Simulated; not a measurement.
# BaAlGeH: a line through a two-coordinate scan

How does the energy of BaAlGeH (P3m1, No. 156; 4 atoms in the cell) vary with c/a of the conventional cell, at volume per atom = 22.55 Å³?

Program: an electronic-structure code. Level of theory: DFT PBE, scalar-relativistic, plane waves, PAW. These are calculated values, not measurements.

17 further runs of the same task are left out: 17 set aside as unsound or not needed.

### Step 1. The system as given

It takes space group P3m1 (No. 156, trigonal). The conventional cell has a = 4.371 Å, b = 4.371 Å, c = 5.242 Å, α = 90.00°, β = 90.00°, γ = 120.00°. Ba (site symmetry 3m) is surrounded by 3 H at 2.61 Å. Al (site symmetry 3m) is surrounded by 1 H at 1.74 Å. Ge (site symmetry 3m) is surrounded by 3 Al at 2.57 Å. H (site symmetry 3m) has 1 Al at 1.74 Å as nearest neighbours.

Coordinates:

```cif
data_structure
_symmetry_space_group_name_H-M 'P3m1'
_symmetry_Int_Tables_number 156
_cell_length_a 4.3714
_cell_length_b 4.3714
_cell_length_c 5.2416
_cell_angle_alpha 90.000
_cell_angle_beta 90.000
_cell_angle_gamma 120.000
_cell_volume 86.74
loop_
_atom_site_label
_atom_site_type_symbol
_atom_site_symmetry_multiplicity
_atom_site_Wyckoff_symbol
_atom_site_fract_x
_atom_site_fract_y
_atom_site_fract_z
_atom_site_occupancy
Ba1 Ba 1 a 0.00000 0.00000 0.00012 1
Al1 Al 1 c 0.66667 0.33333 0.54095 1
Ge1 Ge 1 b 0.33333 0.66667 0.45103 1
H1 H 1 c 0.66667 0.33333 0.87280 1
```

This cell was relaxed beforehand with the same method: volume 21.69 Å³/atom, gap on the mesh 0.79 eV.

### Step 2. The scan

The energy is mapped over volume and the cell's shape.

- volume per atom: 7 values from 19.08 to 24.29 Å³
- c/a of the conventional cell: 7 values from 1.000 to 1.438

Nothing else is relaxed (fractional coordinates fixed). Energies count from the relaxed crystal. Points are written as (first, second).

### Step 3. The run at (22.55 Å³, 1.000)

File input.yaml:

```yaml
crystal:
  lattice:
    - [4.7059823467, 0.0, 0.0]
    - [-2.3529911734, 4.075500262, 0.0]
    - [0.0, 0.0, 4.7036293555]
  atoms:
    - { symbol: Ba, position: [0.0, 0.0, 0.0001200456] }
    - { symbol: Al, position: [0.6666666667, 0.3333333333, 0.5409453615] }
    - { symbol: Ge, position: [0.3333333333, 0.6666666667, 0.4510347848] }
    - { symbol: H, position: [0.6666666667, 0.3333333333, 0.8727998081] }
basis:
  ecutwfc: 520.0
kpoints:
  mp_grid: { grid: [9, 9, 6] }
hamiltonian:
  xc: pbe
scf:
  occupations: { method: gaussian, width: 0.05 }
output:
  forces: true
  stress: true
  eigenvalues: true
```

Command:

```bash
dft run input.yaml --threads 1 --pin off --max-ram 2048MiB --backend cpu --events-out ev --progress --plain --runs-dir out
```

The log of the run:

```text
Warning: RAYON_NUM_THREADS=1 ignored (pool sized by the plan → 1); use --threads N
Engine: dft, aarch64-unknown-linux-gnu
Pseudopotentials: kind: paw
Pseudopotential: Ba, paw, valence charge 10, recommended cutoff 420 eV (normal), Ba.paw
Pseudopotential: Al, paw, valence charge 3, recommended cutoff 420 eV (normal), Al.paw
Pseudopotential: Ge, paw, valence charge 14, recommended cutoff 420 eV (normal), Ge.paw
Pseudopotential: H, paw, valence charge 1, recommended cutoff 420 eV (normal), H.paw
Functional definition: PBE
  parameter kappa = 0.804
  parameter beta = 0.06672455060314922
  exchange = pbe_x(kappa = kappa, mu = beta*pi^2/3)
  correlation = pbe_c(beta = beta)
Crystal: 4 atoms, lattice volume = 90.212 Å³
Basis set: ecut = 520 eV, 2423 PW (Γ), exchange–correlation on 72×72×72 points (8 copies of the dense FFT grid, shifted against one another)
Bands: 18, of which v1, the nominal top of the filled ones, is band 14 counted from 1 (13 counted from 0)
Symmetry: 6 space group operations
Space group: P3m1 (ITA 156), of the structure as read, at distance tolerance 4.5e-5 Å
k-points: 62 of 486 (time reversal used)
Non-local potential: Ba, projectors of the file, l = 0: 3, l = 1: 2, l = 2: 2, l = 3: 2
Non-local potential: Al, projectors of the file, l = 0: 2, l = 1: 2, l = 2: 1
Non-local potential: Ge, projectors of the file, l = 0: 2, l = 1: 2, l = 2: 3, l = 3: 1
Non-local potential: H, projectors of the file, l = 0: 2, l = 1: 1
PAW form: soft (Blöchl's): semilocal exchange-correlation on the pseudo side does not see the compensation charge
PAW one-centre angular grid: Ba, 194 points (default); XC on 64 Gauss nodes
PAW one-centre angular grid: Al, 110 points (default); XC on 64 Gauss nodes
PAW one-centre angular grid: Ge, 590 points (default); XC on 64 Gauss nodes
PAW one-centre angular grid: H, 110 points (default); XC on 64 Gauss nodes
Initial density: superposition of atomic densities (neutral atoms: chi_scale 0, normalization atom), corrected by the library's trained network
Initial wavefunctions: pseudopotential atomic-orbital guess
Functional: x = pbe(κ = 0.804, μ = 0.2195149727645171), c = pbe(β = 0.06672455060314922)
SCF iter   1: F=—  HF=-10799.563932 eV  |F-HF|=—  |Δ(HF+E_count)|=         —  Δρ=1.79e-3  dr2=4.89e-3  ethr=1.77e-3  ⟨swp⟩=7.3  Hψ=6735  notcnv=0
preconditioner: auto → Resta (q_TF=auto, 2.245 Å⁻¹)  ε∞=3.5  [insulator: Δε(μ)=0.291 eV  Ē_g=9.856 eV  σ=0.050 eV  W_gap=1.00  n_scr=20 (ndim 8)  ℏωp=15.6 eV  f_vac=0.000  D(μ)=0.00/eV (n_scr^D=0)  ε∞_Penn≈3.5]
SCF iter   2: F=—  HF=-10799.562621 eV  |F-HF|=—  |Δ(HF+E_count)|=   1.31e-3  Δρ=1.01e-3  dr2=1.65e-3  ethr=1.75e-5  ⟨swp⟩=2.3  Hψ=2180  notcnv=0
SCF iter   3: F=—  HF=-10799.562527 eV  |F-HF|=—  |Δ(HF+E_count)|=   9.35e-5  Δρ=4.87e-4  dr2=2.09e-4  ethr=5.90e-6  ⟨swp⟩=2.0  Hψ=1922  notcnv=0
SCF iter   4: F=—  HF=-10799.562319 eV  |F-HF|=—  |Δ(HF+E_count)|=   2.08e-4  Δρ=1.57e-4  dr2=2.04e-5  ethr=7.45e-7  ⟨swp⟩=2.0  Hψ=1922  notcnv=0
SCF iter   5: F=—  HF=-10799.562278 eV  |F-HF|=—  |Δ(HF+E_count)|=   4.12e-5  Δρ=3.69e-5  dr2=1.66e-6  ethr=7.27e-8  ⟨swp⟩=2.0  Hψ=1922  notcnv=0
SCF iter   6: F=-10799.562278 eV  HF=-10799.562278 eV  |F-HF|=2.60e-10  |Δ(HF+E_count)|=   3.95e-7  Δρ=8.80e-6  dr2=9.34e-8  ethr=3.57e-10  ⟨swp⟩=3.9  Hψ=5930  notcnv=0
SCF 1 converged in 6 iterations: F = -10799.562278 eV  dr2 = 9.34e-8
SCF converged after 6 iterations
Free energy (F): -10799.562278 eV
Harris-Foulkes:  -10799.562278 eV  (|F-HF|=2.60e-10)
Internal energy: -10799.562278 eV  (E = F + TS)
E sigma→0 (E₀):  -10799.562278 eV
Entropy (-TS):   -0.000000 eV (-0.000 meV/atom)
Fermi energy:    7.338736 eV
--- Per-component energies (eV) ---
  E_band       = -201.078969
  E_kinetic    = 314.376265
  E_local      = -3023.262623  (includes V_loc(G=0)·N_el)
  E_nonlocal   = 486.604375
  E_hartree    = 1306.947972
  E_xc         = -291.621774
  E_vxc        = -239.874414  (∫ρ·V_xc dr)
  E_paw        = -7713.376076  (= ΣΔE_a)
  E_vpaw       = -352.827881  (= ΣTr[D̂ρ^β])
  E_aug_tail   = -0.000294  (compensation charges beyond the density's cutoff)
  E_ewald      = -1879.230122
  E_smearing   = -0.000000  (= −TS)
  E_closure    = 0.000000  (closes the sum)
  Σ components = -10799.562278   (vs F -10799.562278, Δ=0.00e0)
--- Forces (eV/Å), atoms counted from 1 ---
  atom   1  Ba     0.00000000     0.00000000     0.08193814
  atom   2  Al    -0.00000000     0.00000000    -1.49725404
  atom   3  Ge    -0.00000000    -0.00000000    -0.04544262
  atom   4  H      0.00000000     0.00000000     1.46077308
  max |Σ_I F_I| component: 1.46e-5 eV/Å
--- Stress (GPa, compression-positive) ---
       -6.322688      -0.000000      -0.000000
       -0.000000      -6.322688      -0.000000
       -0.000000      -0.000000       6.515996
  P = ⅓ Tr σ = -2.0431 GPa (-20.431 kbar)
--- Band table (eV; the first three rows and the last of 62) ---
  k-point 0: bands = ["-20.1849", "-16.3830", "-16.3830", "-16.3279", "-16.3279", "-16.3119", "-5.4850", "-5.3226", "-5.3226", "-1.7268", "2.5478", "6.1802", "6.1802", "7.0112", "7.4645", "9.9024", "9.9024", "11.0007"]
  k-point 1: bands = ["-20.1825", "-16.3830", "-16.3830", "-16.3280", "-16.3280", "-16.3117", "-5.5830", "-5.3164", "-5.3164", "-1.5184", "2.3842", "6.2911", "6.2911", "6.6795", "7.8518", "9.2164", "9.2164", "10.5331"]
  k-point 2: bands = ["-20.1777", "-16.3830", "-16.3830", "-16.3282", "-16.3282", "-16.3113", "-5.7610", "-5.3040", "-5.3040", "-1.0629", "1.9679", "6.5422", "6.5582", "6.5582", "7.9310", "8.5219", "8.5219", "9.9904"]
  k-point 61: bands = ["-20.1565", "-16.3825", "-16.3822", "-16.3287", "-16.3275", "-16.3103", "-5.6288", "-5.5601", "-5.4960", "-0.2965", "1.1370", "3.8673", "5.3619", "6.5540", "9.9824", "10.2907", "10.5172", "12.4928"]
```

It took 12 s on 1 thread of Arm Neoverse V2, shared host; peak memory 0.41 GiB.

Energy on the map's scale: 118 meV/atom.

### Step 4. Point (22.55 Å³, 1.062)

input.yaml: that of step 3 with these lines changed.

```diff
@@ -2,5 +2,5 @@
   lattice:
-    - [4.7059823467, 0.0, 0.0]
-    - [-2.3529911734, 4.075500262, 0.0]
-    - [0.0, 0.0, 4.7036293555]
+    - [4.6116473562, 0.0, 0.0]
+    - [-2.3058236782, 3.9938037638, 0.0]
+    - [0.0, 0.0, 4.8980306571]
   atoms:
```

Command:

```bash
dft run input.yaml --threads 1 --pin off --max-ram 2048MiB --backend cpu --events-out ev --progress --plain --runs-dir out
```

The log of the run:

```text
Warning: RAYON_NUM_THREADS=1 ignored (pool sized by the plan → 1); use --threads N
[... 11 set-up lines as earlier in the session ...]
Crystal: 4 atoms, lattice volume = 90.212 Å³
Basis set: ecut = 520 eV, 2485 PW (Γ), exchange–correlation on 72×72×80 points (8 copies of the dense FFT grid, shifted against one another)
Bands: 18, of which v1, the nominal top of the filled ones, is band 14 counted from 1 (13 counted from 0)
[... 2 set-up lines as earlier in the session ...]
k-points: 62 of 486 (time reversal used)
[... 12 set-up lines as earlier in the session ...]
SCF iter   1: F=—  HF=-10799.808264 eV  |F-HF|=—  |Δ(HF+E_count)|=         —  Δρ=1.59e-3  dr2=3.36e-3  ethr=1.77e-3  ⟨swp⟩=7.3  Hψ=6749  notcnv=0
preconditioner: auto → Resta (q_TF=auto, 2.245 Å⁻¹)  ε∞=3.5  [insulator: Δε(μ)=0.544 eV  Ē_g=9.890 eV  σ=0.050 eV  W_gap=1.00  n_scr=20 (ndim 8)  ℏωp=15.6 eV  f_vac=0.000  D(μ)=0.00/eV (n_scr^D=0)  ε∞_Penn≈3.5]
SCF iter   2: F=—  HF=-10799.807468 eV  |F-HF|=—  |Δ(HF+E_count)|=   7.96e-4  Δρ=9.05e-4  dr2=1.22e-3  ethr=1.20e-5  ⟨swp⟩=2.2  Hψ=2182  notcnv=0
SCF iter   3: F=—  HF=-10799.807499 eV  |F-HF|=—  |Δ(HF+E_count)|=   3.18e-5  Δρ=4.54e-4  dr2=1.96e-4  ethr=4.37e-6  ⟨swp⟩=2.0  Hψ=1922  notcnv=0
SCF iter   4: F=—  HF=-10799.807315 eV  |F-HF|=—  |Δ(HF+E_count)|=   1.85e-4  Δρ=1.40e-4  dr2=2.38e-5  ethr=7.01e-7  ⟨swp⟩=2.0  Hψ=1922  notcnv=0
SCF iter   5: F=—  HF=-10799.807323 eV  |F-HF|=—  |Δ(HF+E_count)|=   7.75e-6  Δρ=3.59e-5  dr2=1.86e-6  ethr=8.48e-8  ⟨swp⟩=2.0  Hψ=1922  notcnv=0
SCF iter   6: F=—  HF=-10799.807323 eV  |F-HF|=—  |Δ(HF+E_count)|=   2.16e-7  Δρ=8.90e-6  dr2=1.09e-7  ethr=6.66e-9  ⟨swp⟩=2.7  Hψ=1777  notcnv=0
SCF iter   7: F=-10799.807323 eV  HF=-10799.807323 eV  |F-HF|=6.83e-9  |Δ(HF+E_count)|=   1.97e-8  Δρ=2.60e-6  dr2=8.09e-9  ethr=3.57e-10  ⟨swp⟩=4.6  Hψ=4595  notcnv=0
SCF 1 converged in 7 iterations: F = -10799.807323 eV  dr2 = 8.09e-9
SCF converged after 7 iterations
Free energy (F): -10799.807323 eV
Harris-Foulkes:  -10799.807323 eV  (|F-HF|=6.83e-9)
Internal energy: -10799.807323 eV  (E = F + TS)
E sigma→0 (E₀):  -10799.807323 eV
Fermi energy:    7.323655 eV
--- Per-component energies (eV) ---
  E_band       = -200.693602
  E_kinetic    = 314.417326
  E_local      = -3028.282652  (includes V_loc(G=0)·N_el)
  E_nonlocal   = 486.616681
  E_hartree    = 1309.822642
  E_xc         = -291.740875
  E_vxc        = -240.041584  (∫ρ·V_xc dr)
  E_paw        = -7713.465771  (= ΣΔE_a)
  E_vpaw       = -353.052376  (= ΣTr[D̂ρ^β])
  E_aug_tail   = -0.000289  (compensation charges beyond the density's cutoff)
  E_ewald      = -1877.174385
  E_smearing   = -0.000000  (= −TS)
  E_closure    = 0.000000  (closes the sum)
  Σ components = -10799.807323   (vs F -10799.807323, Δ=0.00e0)
--- Forces (eV/Å), atoms counted from 1 ---
  atom   1  Ba     0.00000000     0.00000000     0.05076957
  atom   2  Al    -0.00000000     0.00000000    -0.77281400
  atom   3  Ge    -0.00000000     0.00000000    -0.04008280
  atom   4  H      0.00000000    -0.00000000     0.76211434
  max |Σ_I F_I| component: 1.29e-5 eV/Å
--- Stress (GPa, compression-positive) ---
       -5.105546      -0.000000       0.000000
       -0.000000      -5.105546      -0.000000
        0.000000      -0.000000       3.549155
  P = ⅓ Tr σ = -2.2206 GPa (-22.206 kbar)
--- Band table (eV; the first three rows and the last of 62) ---
  k-point 0: bands = ["-20.1984", "-16.3342", "-16.3342", "-16.2809", "-16.2809", "-16.2669", "-5.5286", "-5.3066", "-5.3066", "-1.7853", "2.6721", "6.3500", "6.3500", "6.8047", "7.5896", "10.0222", "10.0222", "11.1396"]
  k-point 1: bands = ["-20.1969", "-16.3342", "-16.3342", "-16.2809", "-16.2809", "-16.2667", "-5.6097", "-5.3026", "-5.3026", "-1.5934", "2.4852", "6.4449", "6.4449", "6.6882", "7.8380", "9.3889", "9.3889", "10.6261"]
  k-point 2: bands = ["-20.1939", "-16.3342", "-16.3342", "-16.2810", "-16.2810", "-16.2665", "-5.7581", "-5.2944", "-5.2944", "-1.1766", "2.0521", "6.6700", "6.6700", "6.7133", "7.9771", "8.7484", "8.7484", "10.0157"]
  k-point 61: bands = ["-20.1681", "-16.3336", "-16.3332", "-16.2816", "-16.2805", "-16.2654", "-5.5961", "-5.5957", "-5.5210", "-0.3292", "1.2138", "3.9513", "5.2154", "6.6071", "10.2678", "10.3360", "10.8933", "12.1657"]
```

Run time: 14 s. Hardware: 1 thread of Arm Neoverse V2, shared host; peak memory 0.42 GiB.

Energy on the map's scale: 57 meV/atom.

### Step 5. Point (22.55 Å³, 1.199)

input.yaml: that of step 4 with these lines changed.

```diff
@@ -2,5 +2,5 @@
   lattice:
-    - [4.6116473562, 0.0, 0.0]
-    - [-2.3058236782, 3.9938037638, 0.0]
-    - [0.0, 0.0, 4.8980306571]
+    - [4.4289292253, 0.0, 0.0]
+    - [-2.2144646127, 3.8355652206, 0.0]
+    - [0.0, 0.0, 5.310509609]
   atoms:
```

Command:

```bash
dft run input.yaml --threads 1 --pin off --max-ram 2048MiB --backend cpu --events-out ev --progress --plain --runs-dir out
```

The log of the run:

```text
Warning: RAYON_NUM_THREADS=1 ignored (pool sized by the plan → 1); use --threads N
[... 11 set-up lines as earlier in the session ...]
Crystal: 4 atoms, lattice volume = 90.212 Å³
Basis set: ecut = 520 eV, 2413 PW (Γ), exchange–correlation on 72×72×80 points (8 copies of the dense FFT grid, shifted against one another)
Bands: 18, of which v1, the nominal top of the filled ones, is band 14 counted from 1 (13 counted from 0)
[... 2 set-up lines as earlier in the session ...]
k-points: 62 of 486 (time reversal used)
[... 12 set-up lines as earlier in the session ...]
SCF iter   1: F=—  HF=-10800.014891 eV  |F-HF|=—  |Δ(HF+E_count)|=         —  Δρ=2.08e-3  dr2=5.22e-3  ethr=1.77e-3  ⟨swp⟩=7.5  Hψ=6801  notcnv=0
preconditioner: auto → Resta (q_TF=auto, 2.245 Å⁻¹)  ε∞=3.5  [insulator: Δε(μ)=0.755 eV  Ē_g=9.913 eV  σ=0.050 eV  W_gap=1.00  n_scr=20 (ndim 8)  ℏωp=15.6 eV  f_vac=0.000  D(μ)=0.00/eV (n_scr^D=0)  ε∞_Penn≈3.5]
SCF iter   2: F=—  HF=-10800.013986 eV  |F-HF|=—  |Δ(HF+E_count)|=   9.06e-4  Δρ=1.20e-3  dr2=1.78e-3  ethr=1.86e-5  ⟨swp⟩=2.5  Hψ=2312  notcnv=0
SCF iter   3: F=—  HF=-10800.014035 eV  |F-HF|=—  |Δ(HF+E_count)|=   4.97e-5  Δρ=4.45e-4  dr2=2.27e-4  ethr=6.35e-6  ⟨swp⟩=2.0  Hψ=1922  notcnv=0
SCF iter   4: F=—  HF=-10800.013860 eV  |F-HF|=—  |Δ(HF+E_count)|=   1.75e-4  Δρ=1.46e-4  dr2=4.04e-5  ethr=8.09e-7  ⟨swp⟩=2.0  Hψ=1922  notcnv=0
SCF iter   5: F=—  HF=-10800.013845 eV  |F-HF|=—  |Δ(HF+E_count)|=   1.52e-5  Δρ=4.86e-5  dr2=4.17e-6  ethr=1.44e-7  ⟨swp⟩=2.0  Hψ=1922  notcnv=0
SCF iter   6: F=—  HF=-10800.013845 eV  |F-HF|=—  |Δ(HF+E_count)|=   2.09e-7  Δρ=1.31e-5  dr2=2.47e-7  ethr=1.49e-8  ⟨swp⟩=2.5  Hψ=1596  notcnv=0
SCF iter   7: F=-10800.013845 eV  HF=-10800.013845 eV  |F-HF|=8.47e-9  |Δ(HF+E_count)|=   6.45e-8  Δρ=3.23e-6  dr2=1.14e-8  ethr=3.57e-10  ⟨swp⟩=5.0  Hψ=5231  notcnv=0
SCF 1 converged in 7 iterations: F = -10800.013845 eV  dr2 = 1.14e-8
SCF converged after 7 iterations
Free energy (F): -10800.013845 eV
Harris-Foulkes:  -10800.013845 eV  (|F-HF|=8.47e-9)
Internal energy: -10800.013845 eV  (E = F + TS)
E sigma→0 (E₀):  -10800.013845 eV
Fermi energy:    7.465507 eV
--- Per-component energies (eV) ---
  E_band       = -199.754350
  E_kinetic    = 314.829612
  E_local      = -3041.246397  (includes V_loc(G=0)·N_el)
  E_nonlocal   = 486.779316
  E_hartree    = 1316.847414
  E_xc         = -292.050744
  E_vxc        = -240.456241  (∫ρ·V_xc dr)
  E_paw        = -7713.607027  (= ΣΔE_a)
  E_vpaw       = -353.359831  (= ΣTr[D̂ρ^β])
  E_aug_tail   = -0.000267  (compensation charges beyond the density's cutoff)
  E_ewald      = -1871.565753
  E_smearing   = -0.000000  (= −TS)
  E_closure    = -0.000000  (closes the sum)
  Σ components = -10800.013845   (vs F -10800.013845, Δ=0.00e0)
--- Forces (eV/Å), atoms counted from 1 ---
  atom   1  Ba    -0.00000000     0.00000000     0.00516165
  atom   2  Al     0.00000000     0.00000000     0.08925061
  atom   3  Ge    -0.00000000     0.00000000    -0.00433789
  atom   4  H      0.00000000    -0.00000000    -0.09005806
  max |Σ_I F_I| component: 1.63e-5 eV/Å
--- Stress (GPa, compression-positive) ---
       -1.951146       0.000000       0.000000
        0.000000      -1.951146       0.000000
        0.000000       0.000000      -1.491196
  P = ⅓ Tr σ = -1.7978 GPa (-17.978 kbar)
--- Band table (eV; the first three rows and the last of 62) ---
  k-point 0: bands = ["-20.2803", "-16.2039", "-16.2039", "-16.1632", "-16.1632", "-16.1571", "-5.6284", "-5.3253", "-5.3253", "-1.8981", "2.8377", "6.3586", "6.7477", "6.7477", "8.1043", "10.3078", "10.3078", "11.3357"]
  k-point 1: bands = ["-20.2798", "-16.2039", "-16.2039", "-16.1632", "-16.1632", "-16.1571", "-5.6831", "-5.3237", "-5.3237", "-1.7419", "2.6261", "6.5019", "6.8168", "6.8168", "8.1730", "9.8025", "9.8025", "10.7373"]
  k-point 2: bands = ["-20.2786", "-16.2039", "-16.2039", "-16.1632", "-16.1632", "-16.1570", "-5.7851", "-5.3205", "-5.3205", "-1.4059", "2.1917", "6.8417", "6.9766", "6.9766", "8.2392", "9.2628", "9.2628", "10.1054"]
  k-point 61: bands = ["-20.2382", "-16.2031", "-16.2023", "-16.1639", "-16.1632", "-16.1553", "-5.7301", "-5.6306", "-5.5790", "-0.3315", "1.4175", "4.1228", "4.9836", "6.6879", "10.1690", "10.6438", "11.5839", "11.7416"]
```

Run time: 14 s. Hardware: 1 thread of Arm Neoverse V2, shared host; peak memory 0.42 GiB.

That is 5 meV/atom from the zero.

(Part 1 of 2 ends here.)
